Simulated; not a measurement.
**C₆H₆O₂: up Jacob's ladder to CCSD(T)**

How much do the methods differ for C₆H₆O₂? The plan is to run it at one geometry with functionals of several rungs and with coupled cluster. The yardstick is the atomisation energy at the CCSD(T) limit.

The runs use an electronic-structure code, Gaussian basis; functionals in def2-TZVPP, the program's frozen cores in correlated methods.

The runs, in order: LDA (SPW92), PBE-D4, revPBE-D4, BLYP-D4, r2SCAN-D4, B97M-V, PBE0-D4, B3LYP-D4, r2SCANh-D4, r2SCAN0-D4, HSE06-D4, BHLYP-D4, CAM-B3LYP-D4, LC-ωPBE, ωB97X-V, ωB97M-V, B2PLYP, PBE-QIDH; CCSD(T)/def2-SVP; CCSD(T)/def2-TZVPP; MP2/def2-QZVPP; extrapolation to the limit; RPA on PBE.

### 1 The relaxed structure

All runs share one geometry, relaxed beforehand with PBE0-D4 in a triple-zeta def2 set.

SMILES `Oc1ccc(O)cc1`, 14 atoms, charge 0, spin multiplicity 1.

Atoms are counted from 1 here; the program's logs count them from 0.

Bond lengths: O1–C2 1.361 Å, O1–H9 0.961 Å, C2–C3 1.387 Å, C2–C8 1.389 Å, C3–C4 1.385 Å, C3–H10 1.083 Å, C4–C5 1.389 Å, C4–H11 1.086 Å, C5–O6 1.361 Å, C5–C7 1.387 Å, O6–H12 0.961 Å, C7–C8 1.385 Å, C7–H13 1.083 Å, C8–H14 1.086 Å. Angles: C2–O1–H9 109.1°, O1–C2–C3 117.9°, O1–C2–C8 122.8°, C3–C2–C8 119.3°, C2–C3–C4 120.1°, C2–C3–H10 119.1°, C4–C3–H10 120.7°, C3–C4–C5 120.6°, C3–C4–H11 119.5°, C5–C4–H11 119.9°, C4–C5–O6 122.8°, C4–C5–C7 119.3°, O6–C5–C7 117.9°, C5–O6–H12 109.1°, C5–C7–C8 120.1°, C5–C7–H13 119.1°, C8–C7–H13 120.7°, C2–C8–C7 120.6° and more.

As a file:

```tsv
atom	x (Å)	y (Å)	z (Å)
O1	1.36900	-1.04792	2.15068
C2	0.67483	-0.55329	1.08916
C3	1.08527	0.65876	0.55447
C4	0.41254	1.20506	-0.52593
C5	-0.67666	0.54910	-1.08509
O6	-1.37088	1.04378	-2.14656
C7	-1.08708	-0.66296	-0.55042
C8	-0.41434	-1.20926	0.52998
H9	0.98116	-1.88505	2.41810
H10	1.93496	1.16794	0.99265
H11	0.74277	2.15486	-0.93654
H12	-0.98315	1.88100	-2.41386
H13	-1.93677	-1.17214	-0.98860
H14	-0.74454	-2.15908	0.94056
```

### 2 LDA

This LDA is Slater exchange with PW92 correlation.

Input file in.yaml:

```yaml
crystal:
  periodic: [false, false, false]
  atoms:
    - {symbol: O, position_ang: [1.368999, -1.047925, 2.150683]}
    - {symbol: C, position_ang: [0.674832, -0.553285, 1.089161]}
    - {symbol: C, position_ang: [1.085273, 0.658761, 0.554469]}
    - {symbol: C, position_ang: [0.412536, 1.205056, -0.525933]}
    - {symbol: C, position_ang: [-0.676664, 0.549105, -1.085086]}
    - {symbol: O, position_ang: [-1.370876, 1.043782, -2.146561]}
    - {symbol: C, position_ang: [-1.087080, -0.662961, -0.550420]}
    - {symbol: C, position_ang: [-0.414338, -1.209259, 0.529978]}
    - {symbol: H, position_ang: [0.981156, -1.885052, 2.418101]}
    - {symbol: H, position_ang: [1.934963, 1.167944, 0.992654]}
    - {symbol: H, position_ang: [0.742765, 2.154856, -0.936541]}
    - {symbol: H, position_ang: [-0.983150, 1.881001, -2.413859]}
    - {symbol: H, position_ang: [-1.936770, -1.172145, -0.988603]}
    - {symbol: H, position_ang: [-0.744543, -2.159079, 0.940559]}
basis:
  gaussian: {orbitals: def2-TZVPP}
hamiltonian: {xc: lda}
output: {orbitals: {seedname: orbitals}}
```

Command:

```console
$ dft run in.yaml --threads 2 --pin off --events-out ev --progress --plain --max-ram 22528MiB --backend cuda --devices 0, --max-vram 18GiB
```

After this run come: PBE-D4 (GGA); revPBE-D4 (GGA); BLYP-D4 (GGA); r2SCAN-D4 (meta-GGA); B97M-V (meta-GGA); PBE0-D4 (hybrid); B3LYP-D4 (hybrid); r2SCANh-D4 (hybrid); r2SCAN0-D4 (hybrid); HSE06-D4 (hybrid); BHLYP-D4 (hybrid); CAM-B3LYP-D4 (range-separated); LC-ωPBE (range-separated); ωB97X-V (range-separated); ωB97M-V (range-separated); B2PLYP (double hybrid); PBE-QIDH (double hybrid); CCSD(T) in def2-SVP; CCSD(T) in def2-TZVPP; MP2 in def2-QZVPP; RPA on PBE orbitals.

**Question.** What will the summary of the whole plan be? Wanted: atomisation energy, CCSD(T)/CBS; farthest beyond LDA; mean size of error, GGA; mean size of error, meta-GGA; mean size of error, hybrid; mean size of error, range-separated; mean size of error, double hybrid; gap, smallest and largest; T1 diagnostic.

The runs gave:

```
                               quantity                                      value
        atomisation energy, CCSD(T)/CBS                              6566.2 kJ/mol
 functionals within 32.8 kJ/mol (0.5 %)    B3LYP-D4, r2SCANh-D4, ωB97X-V, PBE-QIDH
                    farthest beyond LDA                     PBE-D4 (+297.1 kJ/mol)
                mean size of error, GGA                               150.1 kJ/mol
           mean size of error, meta-GGA                                59.3 kJ/mol
             mean size of error, hybrid                                98.3 kJ/mol
    mean size of error, range-separated                                34.3 kJ/mol
      mean size of error, double hybrid                                33.9 kJ/mol
              gap, smallest and largest  3.64 eV (LDA (SPW92)), 10.11 eV (LC-ωPBE)
                          T1 diagnostic                                     0.0115
triples share of the correlation energy                                      4.7 %
```

**Reading.** LDA overbinds by 1171.4 kJ/mol (18 %). PBE-D4 is off by +297.1 kJ/mol. Double hybrids carry the basis error of their MP2 part in triple zeta, and no dispersion term here, so their miss is partly the set-up's. By mean error the best rung here is double hybrid (33.9 kJ/mol) and the worst beyond LDA is GGA (150.1 kJ/mol). The gap between the best rungs is small, so their order is not settled. The reference freezes the cores and leaves out relativity and excitations past (T), so misses under about 32.8 kJ/mol can't be ranked. Hartree-Fock recovers 71 % of the binding; the rest is correlation. CCSD(T) in def2-SVP is off by -273.7 kJ/mol, which most functionals beat. The gap grows from 3.6 to 10.1 eV across the functionals, mostly with the share of exact exchange. Against the measured enthalpy of formation, CCSD(T)/CBS is off by +26.9 kJ/mol and PBE-D4 by -270.1 kJ/mol. Left out at every level are anharmonicity, which would lower the calculated values a little, and the spin-orbit lowering of the O, C atoms, which would raise them a little; core-valence correlation, missing in the reference, would lower it. The restricted reference is unstable towards a spin-broken one.

**Sources of the measured values.**

From CRC Handbook of Chemistry and Physics, for the gas of C6H6O2 at 298.15 K: enthalpy of formation -265.3 kJ/mol.

Run times: 23 of the runs behind this (inputs of 14 atoms) took 1.8 s to 2.3 min of wall time each (median 3.1 s), on one NVIDIA H100 GPU, with 2 threads of AMD EPYC 7R13. Among them: BLYP-D4/def2-TZVPP single point, 2 s; PBE-D4/def2-TZVPP single point, 2.4 s; r2SCAN-D4/def2-TZVPP single point, 2.8 s; BHLYP-D4/def2-TZVPP single point, 3.2 s; CAM-B3LYP-D4/def2-TZVPP single point, 3.6 s; PBE0-D4/def2-TZVP vibrational analysis, 2.3 min. Each time covers all that its run computed. The hosts and some GPUs were shared, so the times are rough. The program was a development build.
